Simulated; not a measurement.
# K4YSn: what a guessed cell relaxes into

The task: take a trial cell of K4YSn to zero force and stress.

Program: an electronic-structure code. Level of theory: DFT PBE, scalar-relativistic, plane waves, PAW. These are calculated values, not measurements.

**1. The starting structure**

It takes space group P-3m1 (No. 164, trigonal). Conventional cell: a = 4.147 Å, b = 4.147 Å, c = 14.281 Å, α = 90.00°, β = 90.00°, γ = 120.00°. K (site symmetry 3m) has 3 Sn at 2.87 Å as nearest neighbours. K (site symmetry 3m) has 3 Y at 2.97 Å as nearest neighbours. Around Y (site symmetry -3m) lie 6 K at 2.97 Å. Around Sn (site symmetry -3m) lie 6 K at 2.87 Å.

As a file:

```cif
data_structure
_symmetry_space_group_name_H-M 'P-3m1'
_symmetry_Int_Tables_number 164
_cell_length_a 4.1471
_cell_length_b 4.1471
_cell_length_c 14.2812
_cell_angle_alpha 90.000
_cell_angle_beta 90.000
_cell_angle_gamma 120.000
_cell_volume 212.71
loop_
_atom_site_label
_atom_site_type_symbol
_atom_site_symmetry_multiplicity
_atom_site_Wyckoff_symbol
_atom_site_fract_x
_atom_site_fract_y
_atom_site_fract_z
_atom_site_occupancy
K1 K 2 d 0.66667 0.33333 0.88976 1
K2 K 2 d 0.66667 0.33333 0.37664 1
Y1 Y 1 b 0.00000 0.00000 0.50000 1
Sn1 Sn 1 a 0.00000 0.00000 0.00000 1
```

Recipe of the guess: species swapped into a database cell of ZrTiS4 (P-3m1, No. 164), with Y on the Zr sites, Sn on the Ti sites and K on the S sites. Its size is a rough estimate.

**2. The guess as it stands, on a coarse mesh**

Input file input.yaml:

```yaml
crystal:
  lattice:
    - [4.14708349, 0.0, 0.0]
    - [-2.07354174, 3.59147965, 0.0]
    - [0.0, 0.0, 14.28116865]
  atoms:
    - { symbol: K, position: [0.66666667, 0.33333333, 0.88975698] }
    - { symbol: K, position: [0.66666667, 0.33333333, 0.37664101] }
    - { symbol: K, position: [0.33333333, 0.66666667, 0.62335899] }
    - { symbol: K, position: [0.33333333, 0.66666667, 0.11024302] }
    - { symbol: "Y", position: [0.0, 0.0, 0.5] }
    - { symbol: Sn, position: [0.0, 0.0, 0.0] }
basis:
  ecutwfc: 420
kpoints:
  mp_grid: { grid: [6, 6, 2] }
hamiltonian:
  xc: pbe
scf:
  occupations: { method: gaussian, width: 0.1 }
  lower_state_search: "off"
output:
  forces: true
  stress: true
  eigenvalues: true
```

Run with:

```bash
$ dft run input.yaml --threads 1 --pin off --max-ram 2560MiB --backend cpu --events-out ev --progress --plain --runs-dir out
```

Log, shortened:

```text
[...]
SCF converged after 11 iterations
Free energy (F): -16016.489944 eV
[...]
E sigma→0 (E₀):  -16016.464375 eV
Entropy (-TS):   -0.051137 eV (-8.523 meV/atom)
Fermi energy:    6.256454 eV
[...]
--- Forces (eV/Å), atoms counted from 1 ---
  atom   1  K     -0.00000000    -0.00000000    -3.11899385
  atom   2  K     -0.00000000    -0.00000000    -2.24764081
  atom   3  K      0.00000000     0.00000000     2.24764081
  atom   4  K      0.00000000     0.00000000     3.11899385
  atom   5  Y      0.00000000    -0.00000000     0.00000000
  atom   6  Sn    -0.00000000     0.00000000     0.00000000
[...]
--- Stress (GPa, compression-positive) ---
       11.090419      -0.000000       0.000000
       -0.000000      11.090419       0.000000
        0.000000       0.000000      13.257510
  P = ⅓ Tr σ = 11.8128 GPa (118.128 kbar)
--- Band table (eV; the first three rows and the last of 14) ---
[...]
```

It took 6.1 s on 1 thread of Arm Neoverse V2, shared host; peak memory 0.47 GiB.

Read-out: pressure 11.8 GPa, largest force 3.12 eV/Å, gap on this mesh none (metal). A guess like this is first relaxed loosely on the coarse mesh.

[end of part 1 of 3]
